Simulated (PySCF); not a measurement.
# LiAt: the SCF solver's settings, part 2 of 4

PySCF 2.14.0; each run moves one setting of the base script, with the edits that it forces. Earlier steps stand in the parts before.

## (4) Initial guess mod_huckel

Variant 2 changes initial guess: minao → mod_huckel.

Contents of input.py:

```python
from pyscf import gto, dft
from pyscf.geomopt.geometric_solver import optimize

mol = gto.M(
    atom='Li 0 0 0; At 0 0 2.52',
    basis='def2-svpd',
    ecp={'At': 'def2-svpd'},
    charge=0,
    spin=0,
    verbose=4,
)
mf = dft.RKS(mol, xc='pw91')
mf.init_guess = 'mod_huckel'
mf.kernel()
g = mf.nuc_grad_method()
g.grid_response = True
mol_eq = optimize(g.as_scanner(), maxsteps=30)
print('optimised geometry (angstrom)')
print(mol_eq.tostring('raw'))
print('orbital energies (hartree):', mf.mo_energy[..., max(0, mol.nelec[1]-3):mol.nelec[0]+3].round(4))
```

The run is started by

```
$ OMP_NUM_THREADS=1 python input.py
```

The log of the run:

```text
[... 20 set-up lines left out, the same as in an earlier log ...]
******** <class 'pyscf.dft.rks.RKS'> ********
method = RKS
initial guess = mod_huckel
[... 30 set-up lines left out, the same as in an earlier log ...]
Initial guess from on-the-fly Huckel, doi:10.1021/acs.jctc.8b01089,
employing the updated GWH rule from doi:10.1021/ja00480a005.
Spherically averaged atomic HF for {'At', 'Li'}
[... 1 set-up line left out, the same as in an earlier log ...]
******** <class 'pyscf.scf.atom_hf.AtomSphAverageRHF'> ********
method = AtomSphAverageRHF
[... 12 set-up lines left out, the same as in an earlier log ...]
atom = Li
[... 2 set-up lines left out, the same as in an earlier log ...]
init E= -7.36566469363873
cycle= 1 E= -7.37133025969399  delta_E= -0.00567  |g|=    0  |ddm|= 0.479
cycle= 2 E= -7.3715937707086  delta_E= -0.000264  |g|=    0  |ddm|= 0.103
cycle= 3 E= -7.37160760541216  delta_E= -1.38e-05  |g|=    0  |ddm|= 0.0291
cycle= 4 E= -7.37160760927101  delta_E= -3.86e-09  |g|=    0  |ddm|= 0.000445
cycle= 5 E= -7.37160760927141  delta_E= -3.98e-13  |g|=    0  |ddm|= 4.64e-06
Extra cycle  E= -7.37160760927141  delta_E= 1.78e-15  |g|=    0  |ddm|= 2.79e-07
Atomic HF for atom  Li  converged. SCF energy = -7.37160760927141

******** <class 'pyscf.scf.atom_hf.AtomSphAverageRHF'> ********
method = AtomSphAverageRHF
initial guess = minao
damping factor = 0
level_shift factor = 0
DIIS = <class 'pyscf.scf.diis.CDIIS'>
diis_start_cycle = 1
diis_space = 8
diis_damp = 0
SCF conv_tol = 1e-09
SCF conv_tol_grad = None
SCF max_cycles = 50
direct_scf = True
direct_scf_tol = 1e-13
atom = At
Set gradient conv threshold to 3.16228e-05
Initial guess from minao.
init E= -228.238008718643
cycle= 1 E= -260.654128240925  delta_E= -32.4  |g|=    0  |ddm|= 11.8
cycle= 2 E= -261.16051077293  delta_E= -0.506  |g|=    0  |ddm|= 4.23
cycle= 3 E= -261.214518579148  delta_E= -0.054  |g|=    0  |ddm|=  0.8
cycle= 4 E= -261.214779922948  delta_E= -0.000261  |g|=    0  |ddm|= 0.0882
cycle= 5 E= -261.21478896682  delta_E= -9.04e-06  |g|=    0  |ddm|= 0.0163
cycle= 6 E= -261.214789032118  delta_E= -6.53e-08  |g|=    0  |ddm|= 0.00193
cycle= 7 E= -261.214789032683  delta_E= -5.65e-10  |g|=    0  |ddm|= 0.000192
Extra cycle  E= -261.214789032683  delta_E= -5.12e-13  |g|=    0  |ddm|= 4.1e-06
Atomic HF for atom  At  converged. SCF energy = -261.214789032683

  HOMO = -0.310560060416387  LUMO = 0.164893539148138  gap/eV = 12.93775
tot grids = 37736
init E= -270.118556951967
  HOMO = -0.154393893215218  LUMO = -0.114558838280848  gap/eV = 1.08397
cycle= 1 E= -270.044473676298  delta_E= 0.0741  |g|= 0.516  |ddm|= 1.47
  HOMO = -0.299824256528564  LUMO = -0.0545657352628446  gap/eV = 6.67382
cycle= 2 E= -269.983100191015  delta_E= 0.0614  |g|= 0.656  |ddm|= 2.01
  HOMO = -0.201677169118214  LUMO = -0.0705462430333039  gap/eV = 3.56825
cycle= 3 E= -270.171114511378  delta_E= -0.188  |g|= 0.0621  |ddm|= 1.16
  HOMO = -0.181915148505104  LUMO = -0.0843543488407814  gap/eV = 2.65476
cycle= 4 E= -270.173656057417  delta_E= -0.00254  |g|= 0.0219  |ddm|= 0.204
  HOMO = -0.187019824882457  LUMO = -0.0863054534557453  gap/eV = 2.74058
cycle= 5 E= -270.173827654478  delta_E= -0.000172  |g|= 0.00761  |ddm|= 0.0524
  HOMO = -0.186905312810603  LUMO = -0.0859881236755262  gap/eV = 2.74610
cycle= 6 E= -270.173853751054  delta_E= -2.61e-05  |g|= 0.000271  |ddm|= 0.0123
  HOMO = -0.186929524776302  LUMO = -0.0860104054161628  gap/eV = 2.74615
cycle= 7 E= -270.173853796147  delta_E= -4.51e-08  |g|= 2.26e-05  |ddm|= 0.000786
  HOMO = -0.186935302541971  LUMO = -0.086018208324897  gap/eV = 2.74609
cycle= 8 E= -270.173853796376  delta_E= -2.29e-10  |g|= 7.96e-07  |ddm|= 6.68e-05
  HOMO = -0.186935231014316  LUMO = -0.0860184839129952  gap/eV = 2.74608
Extra cycle  E= -270.173853796376  delta_E= -1.14e-13  |g|= 9.47e-07  |ddm|= 5.26e-06
converged SCF energy = -270.173853796376
Create scanner for <class 'pyscf.grad.rks.Gradients'>
Create scanner for <class 'pyscf.dft.rks.RKS'>
input.py

Current date and time:

#|     Arguments passed to driver run_optimizer():      |#
logIni                    <dir>
maxiter                   30
----------------------------------------------------------
Custom engine selected.
Bonds will be generated from interatomic distances less than 1.20 times sum of covalent radii
6 internal coordinates being used (instead of 6 Cartesians)
Internal coordinate system (atoms numbered from 1):
Distance 1-2
Translation-X 1-2
Translation-Y 1-2
Translation-Z 1-2
Rotation-A 1-2
Rotation-B 1-2
Rotation-C 1-2
> ===== Optimization Info: ====
> Job type: Energy minimization
> Maximum number of optimization cycles: 30
> Initial / maximum trust radius (Angstrom): 0.100 / 0.300
> Convergence Criteria:
> Will converge when all 5 criteria are reached:
>  |Delta-E| < 1.00e-06
>  RMS-Grad  < 3.00e-04
>  Max-Grad  < 4.50e-04
>  RMS-Disp  < 1.20e-03
>  Max-Disp  < 1.80e-03
> === End Optimization Info ===

Geometry optimization cycle 1
Cartesian coordinates (Angstrom)
 Atom        New coordinates             dX        dY        dZ
  Li   0.000000   0.000000   0.000000    0.000000  0.000000  0.000000
  At   0.000000   0.000000   2.520000    0.000000  0.000000  0.000000

WARN: Mole.unit (angstrom) is changed to Bohr

New geometry
   1 Li     0.000000000000   0.000000000000   0.000000000000 AA    0.000000000000   0.000000000000   0.000000000000 Bohr
   2 At     0.000000000000   0.000000000000   2.520000000000 AA    0.000000000000   0.000000000000   4.762109833904 Bohr

******** <class 'pyscf.scf.hf.RKS_Scanner'> ********
method = RKS_Scanner
initial guess = mod_huckel
damping factor = 0
level_shift factor = 0
DIIS = <class 'pyscf.scf.diis.CDIIS'>
diis_start_cycle = 1
diis_space = 8
diis_damp = 0
SCF conv_tol = 1e-09
SCF conv_tol_grad = None
SCF max_cycles = 50
direct_scf = True
direct_scf_tol = 1e-13
XC library pyscf.dft.libxc version 7.0.0
    S. Lehtola, C. Steigemann, M. J.T. Oliveira, and M. A.L. Marques.,  SoftwareX 7, 1–5 (2018)
XC functionals = pw91
    J. P. Perdew. In P. Ziesche and H. Eschrig, editors, Proceedings of the 75. WE-Heraeus-Seminar and 21st Annual International Symposium on Electronic Structure of Solids, 11. Berlin, 1991. Akademie Verlag.
    J. P. Perdew, J. A. Chevary, S. H. Vosko, K. A. Jackson, M. R. Pederson, D. J. Singh, and C. Fiolhais.,  Phys. Rev. B 46, 6671 (1992)
    J. P. Perdew, J. A. Chevary, S. H. Vosko, K. A. Jackson, M. R. Pederson, D. J. Singh, and C. Fiolhais.,  Phys. Rev. B 48, 4978 (1993)
    J. P. Perdew. In P. Ziesche and H. Eschrig, editors, Proceedings of the 75. WE-Heraeus-Seminar and 21st Annual International Symposium on Electronic Structure of Solids, 11. Berlin, 1991. Akademie Verlag.
    J. P. Perdew, J. A. Chevary, S. H. Vosko, K. A. Jackson, M. R. Pederson, D. J. Singh, and C. Fiolhais.,  Phys. Rev. B 46, 6671 (1992)
    J. P. Perdew, J. A. Chevary, S. H. Vosko, K. A. Jackson, M. R. Pederson, D. J. Singh, and C. Fiolhais.,  Phys. Rev. B 48, 4978 (1993)
radial grids:
    Treutler-Ahlrichs [JCP 102, 346 (1995); DOI:10.1063/1.469408] (M4) radial grids

becke partition: Becke, JCP 88, 2547 (1988); DOI:10.1063/1.454033
pruning grids: <function nwchem_prune>
grids dens level: 3
symmetrized grids: False
atomic radii adjust function: <function treutler_atomic_radii_adjust>
small_rho_cutoff = 0
Set gradient conv threshold to 3.16228e-05
tot grids = 37736
init E= -270.173853796376
  HOMO = -0.186935216312879  LUMO = -0.0860187200499336  gap/eV = 2.74608
cycle= 1 E= -270.173853796375  delta_E= 6.25e-13  |g|= 1.34e-06  |ddm|= 3.38e-06
  HOMO = -0.186935378347446  LUMO = -0.0860185041225874  gap/eV = 2.74609
Extra cycle  E= -270.173853796374  delta_E= 7.96e-13  |g|= 2e-06  |ddm|= 5.11e-06
converged SCF energy = -270.173853796374

******** <class 'pyscf.grad.rhf.Gradients_Scanner'> for <class 'pyscf.scf.hf.RKS_Scanner'> ********
unit = Eh/Bohr
grid_response = True
--------------- RKS_Scanner gradients ---------------
         x                y                z
0 Li     0.0000000000    -0.0000000000    -0.0030844255
1 At    -0.0000000000     0.0000000000     0.0030844255
----------------------------------------------
cycle 1: E = -270.173853796  dE = -270.174  norm(grad) = 0.00436204
Step    0 : Gradient = 3.084e-03/3.084e-03 (rms/max) Energy = -270.1738537964
Hessian Eigenvalues: 5.00000e-02 5.00000e-02 5.00000e-02 ... 5.00000e-02 5.00000e-02 5.09765e-02

Geometry optimization cycle 2
Cartesian coordinates (Angstrom)
 Atom        New coordinates             dX        dY        dZ
  Li  -0.000000   0.000000   0.016009   -0.000000  0.000000  0.016009
  At   0.000000  -0.000000   2.503991    0.000000 -0.000000 -0.016009
New geometry
   1 Li    -0.000000000000   0.000000000000   0.016009417319 AA   -0.000000000000   0.000000000000   0.030253414146 Bohr
   2 At     0.000000000000  -0.000000000000   2.503990582681 AA    0.000000000000  -0.000000000000   4.731856419757 Bohr

******** <class 'pyscf.scf.hf.RKS_Scanner'> ********
method = RKS_Scanner
initial guess = mod_huckel
damping factor = 0
level_shift factor = 0
DIIS = <class 'pyscf.scf.diis.CDIIS'>
diis_start_cycle = 1
diis_space = 8
diis_damp = 0
SCF conv_tol = 1e-09
SCF conv_tol_grad = None
SCF max_cycles = 50
direct_scf = True
direct_scf_tol = 1e-13
XC library pyscf.dft.libxc version 7.0.0
    S. Lehtola, C. Steigemann, M. J.T. Oliveira, and M. A.L. Marques.,  SoftwareX 7, 1–5 (2018)
XC functionals = pw91
    J. P. Perdew. In P. Ziesche and H. Eschrig, editors, Proceedings of the 75. WE-Heraeus-Seminar and 21st Annual International Symposium on Electronic Structure of Solids, 11. Berlin, 1991. Akademie Verlag.
    J. P. Perdew, J. A. Chevary, S. H. Vosko, K. A. Jackson, M. R. Pederson, D. J. Singh, and C. Fiolhais.,  Phys. Rev. B 46, 6671 (1992)
    J. P. Perdew, J. A. Chevary, S. H. Vosko, K. A. Jackson, M. R. Pederson, D. J. Singh, and C. Fiolhais.,  Phys. Rev. B 48, 4978 (1993)
    J. P. Perdew. In P. Ziesche and H. Eschrig, editors, Proceedings of the 75. WE-Heraeus-Seminar and 21st Annual International Symposium on Electronic Structure of Solids, 11. Berlin, 1991. Akademie Verlag.
    J. P. Perdew, J. A. Chevary, S. H. Vosko, K. A. Jackson, M. R. Pederson, D. J. Singh, and C. Fiolhais.,  Phys. Rev. B 46, 6671 (1992)
    J. P. Perdew, J. A. Chevary, S. H. Vosko, K. A. Jackson, M. R. Pederson, D. J. Singh, and C. Fiolhais.,  Phys. Rev. B 48, 4978 (1993)
radial grids:
    Treutler-Ahlrichs [JCP 102, 346 (1995); DOI:10.1063/1.469408] (M4) radial grids

becke partition: Becke, JCP 88, 2547 (1988); DOI:10.1063/1.454033
pruning grids: <function nwchem_prune>
grids dens level: 3
symmetrized grids: False
atomic radii adjust function: <function treutler_atomic_radii_adjust>
small_rho_cutoff = 0
Set gradient conv threshold to 3.16228e-05
tot grids = 37736
init E= -270.175626849235
  HOMO = -0.187026582835151  LUMO = -0.0844348208766883  gap/eV = 2.79166
cycle= 1 E= -270.173949576636  delta_E= 0.00168  |g|= 0.00154  |ddm|= 0.0276
  HOMO = -0.188030423482342  LUMO = -0.0853106885027382  gap/eV = 2.79515
cycle= 2 E= -270.173949258609  delta_E= 3.18e-07  |g|= 0.00172  |ddm|= 0.0055
  HOMO = -0.188072580072322  LUMO = -0.0851822167891738  gap/eV = 2.79979
cycle= 3 E= -270.173950531691  delta_E= -1.27e-06  |g|= 0.000291  |ddm|= 0.00283
  HOMO = -0.187985349299629  LUMO = -0.0851866144535309  gap/eV = 2.79730
cycle= 4 E= -270.173950573883  delta_E= -4.22e-08  |g|= 0.000115  |ddm|= 0.000827
  HOMO = -0.188002378742529  LUMO = -0.0851903788850707  gap/eV = 2.79766
cycle= 5 E= -270.173950578085  delta_E= -4.2e-09  |g|= 7.18e-06  |ddm|= 0.000225
  HOMO = -0.188002996115114  LUMO = -0.0851896502594522  gap/eV = 2.79769
cycle= 6 E= -270.173950578114  delta_E= -2.89e-11  |g|= 8.07e-07  |ddm|= 1.62e-05
  HOMO = -0.188002661887713  LUMO = -0.085189746884808  gap/eV = 2.79768
Extra cycle  E= -270.173950578114  delta_E= 2.27e-13  |g|= 1.34e-06  |ddm|= 4.19e-06
converged SCF energy = -270.173950578114

******** <class 'pyscf.grad.rhf.Gradients_Scanner'> for <class 'pyscf.scf.hf.RKS_Scanner'> ********
unit = Eh/Bohr
grid_response = True
--------------- RKS_Scanner gradients ---------------
         x                y                z
0 Li    -0.0000000000    -0.0000000000    -0.0000453933
1 At     0.0000000000     0.0000000000     0.0000453933
----------------------------------------------
cycle 2: E = -270.173950578  dE = -9.67817e-05  norm(grad) = 6.41958e-05
Step    1 : Displace = 1.601e-02/1.601e-02 (rms/max) Trust = 1.000e-01 (=) Grad = 4.539e-05/4.539e-05 (rms/max) E (change) = -270.1739505781 (-9.678e-05) Quality = 1.037
Hessian Eigenvalues: 5.00000e-02 5.00000e-02 5.00000e-02 ... 5.00000e-02 5.00000e-02 5.02263e-02

Geometry optimization cycle 3
Cartesian coordinates (Angstrom)
 Atom        New coordinates             dX        dY        dZ
  Li   0.000000   0.000000   0.016249    0.000000  0.000000  0.000239
  At  -0.000000  -0.000000   2.503751   -0.000000 -0.000000 -0.000239
New geometry
   1 Li     0.000000000000   0.000000000000   0.016248546194 AA    0.000000000000   0.000000000000   0.030705302229 Bohr
   2 At    -0.000000000000  -0.000000000000   2.503751453806 AA   -0.000000000000  -0.000000000000   4.731404531675 Bohr

******** <class 'pyscf.scf.hf.RKS_Scanner'> ********
method = RKS_Scanner
initial guess = mod_huckel
damping factor = 0
level_shift factor = 0
DIIS = <class 'pyscf.scf.diis.CDIIS'>
diis_start_cycle = 1
diis_space = 8
diis_damp = 0
SCF conv_tol = 1e-09
SCF conv_tol_grad = None
SCF max_cycles = 50
direct_scf = True
direct_scf_tol = 1e-13
XC library pyscf.dft.libxc version 7.0.0
    S. Lehtola, C. Steigemann, M. J.T. Oliveira, and M. A.L. Marques.,  SoftwareX 7, 1–5 (2018)
XC functionals = pw91
    J. P. Perdew. In P. Ziesche and H. Eschrig, editors, Proceedings of the 75. WE-Heraeus-Seminar and 21st Annual International Symposium on Electronic Structure of Solids, 11. Berlin, 1991. Akademie Verlag.
    J. P. Perdew, J. A. Chevary, S. H. Vosko, K. A. Jackson, M. R. Pederson, D. J. Singh, and C. Fiolhais.,  Phys. Rev. B 46, 6671 (1992)
    J. P. Perdew, J. A. Chevary, S. H. Vosko, K. A. Jackson, M. R. Pederson, D. J. Singh, and C. Fiolhais.,  Phys. Rev. B 48, 4978 (1993)
    J. P. Perdew. In P. Ziesche and H. Eschrig, editors, Proceedings of the 75. WE-Heraeus-Seminar and 21st Annual International Symposium on Electronic Structure of Solids, 11. Berlin, 1991. Akademie Verlag.
    J. P. Perdew, J. A. Chevary, S. H. Vosko, K. A. Jackson, M. R. Pederson, D. J. Singh, and C. Fiolhais.,  Phys. Rev. B 46, 6671 (1992)
    J. P. Perdew, J. A. Chevary, S. H. Vosko, K. A. Jackson, M. R. Pederson, D. J. Singh, and C. Fiolhais.,  Phys. Rev. B 48, 4978 (1993)
radial grids:
    Treutler-Ahlrichs [JCP 102, 346 (1995); DOI:10.1063/1.469408] (M4) radial grids

becke partition: Becke, JCP 88, 2547 (1988); DOI:10.1063/1.454033
pruning grids: <function nwchem_prune>
grids dens level: 3
symmetrized grids: False
atomic radii adjust function: <function treutler_atomic_radii_adjust>
small_rho_cutoff = 0
Set gradient conv threshold to 3.16228e-05
tot grids = 37736
init E= -270.173976514666
  HOMO = -0.188004526924998  LUMO = -0.0851658205454475  gap/eV = 2.79838
cycle= 1 E= -270.173950601511  delta_E= 2.59e-05  |g|= 2.49e-05  |ddm|= 0.00042
  HOMO = -0.188018810535343  LUMO = -0.0851794086297488  gap/eV = 2.79840
cycle= 2 E= -270.173950601393  delta_E= 1.18e-10  |g|= 2.89e-05  |ddm|= 8.85e-05
  HOMO = -0.188021434433911  LUMO = -0.0851750270874563  gap/eV = 2.79859
Extra cycle  E= -270.173950600951  delta_E= 4.42e-10  |g|= 4.18e-05  |ddm|= 0.000105
converged SCF energy = -270.173950600951

******** <class 'pyscf.grad.rhf.Gradients_Scanner'> for <class 'pyscf.scf.hf.RKS_Scanner'> ********
unit = Eh/Bohr
grid_response = True
--------------- RKS_Scanner gradients ---------------
         x                y                z
0 Li     0.0000000000    -0.0000000000     0.0000021379
1 At    -0.0000000000     0.0000000000    -0.0000021379
----------------------------------------------
cycle 3: E = -270.173950601  dE = -2.28375e-08  norm(grad) = 3.02342e-06
Step    2 : Displace = 2.391e-04/2.391e-04 (rms/max) Trust = 1.414e-01 (+) Grad = 2.138e-06/2.138e-06 (rms/max) E (change) = -270.1739506010 (-2.284e-08) Quality = 1.113
Hessian Eigenvalues: 5.00000e-02 5.00000e-02 5.00000e-02 ... 5.00000e-02 5.00000e-02 5.02263e-02
Converged! =D

    #| If this code has benefited your research, please support us by citing: |#
    #| Wang, L.-P.; Song, C.C. (2016) "Geometry optimization made simple with |#
    #| translation and rotation coordinates", J. Chem, Phys. 144, 214108.     |#
    #|                                     |#
optimised geometry (angstrom)
Li          0.00000000        0.00000000        0.01624855
At         -0.00000000       -0.00000000        2.50375145
orbital energies (hartree): [-0.217  -0.1869 -0.1869 -0.086  -0.0254 -0.0254]
```

Run time: 7 s. Hardware: 1 thread of Arm Neoverse V1, shared host.

Outcome: at the starting geometry E(SCF) = -270.173854 Eh (no change), 8 cycles, optimised bond 2.488 Å in 3 steps; the optimisation lowers the energy by 0.003 eV.

Step by step:

```csv
step,energy from step 1 (hartree)
1,0.000000
2,-0.000097
3,-0.000097
```

The bond:

```csv
bond,before (Å),after (Å),change (Å)
Li1–At2,2.520,2.488,-0.032
```

[end of part 2 of 4]
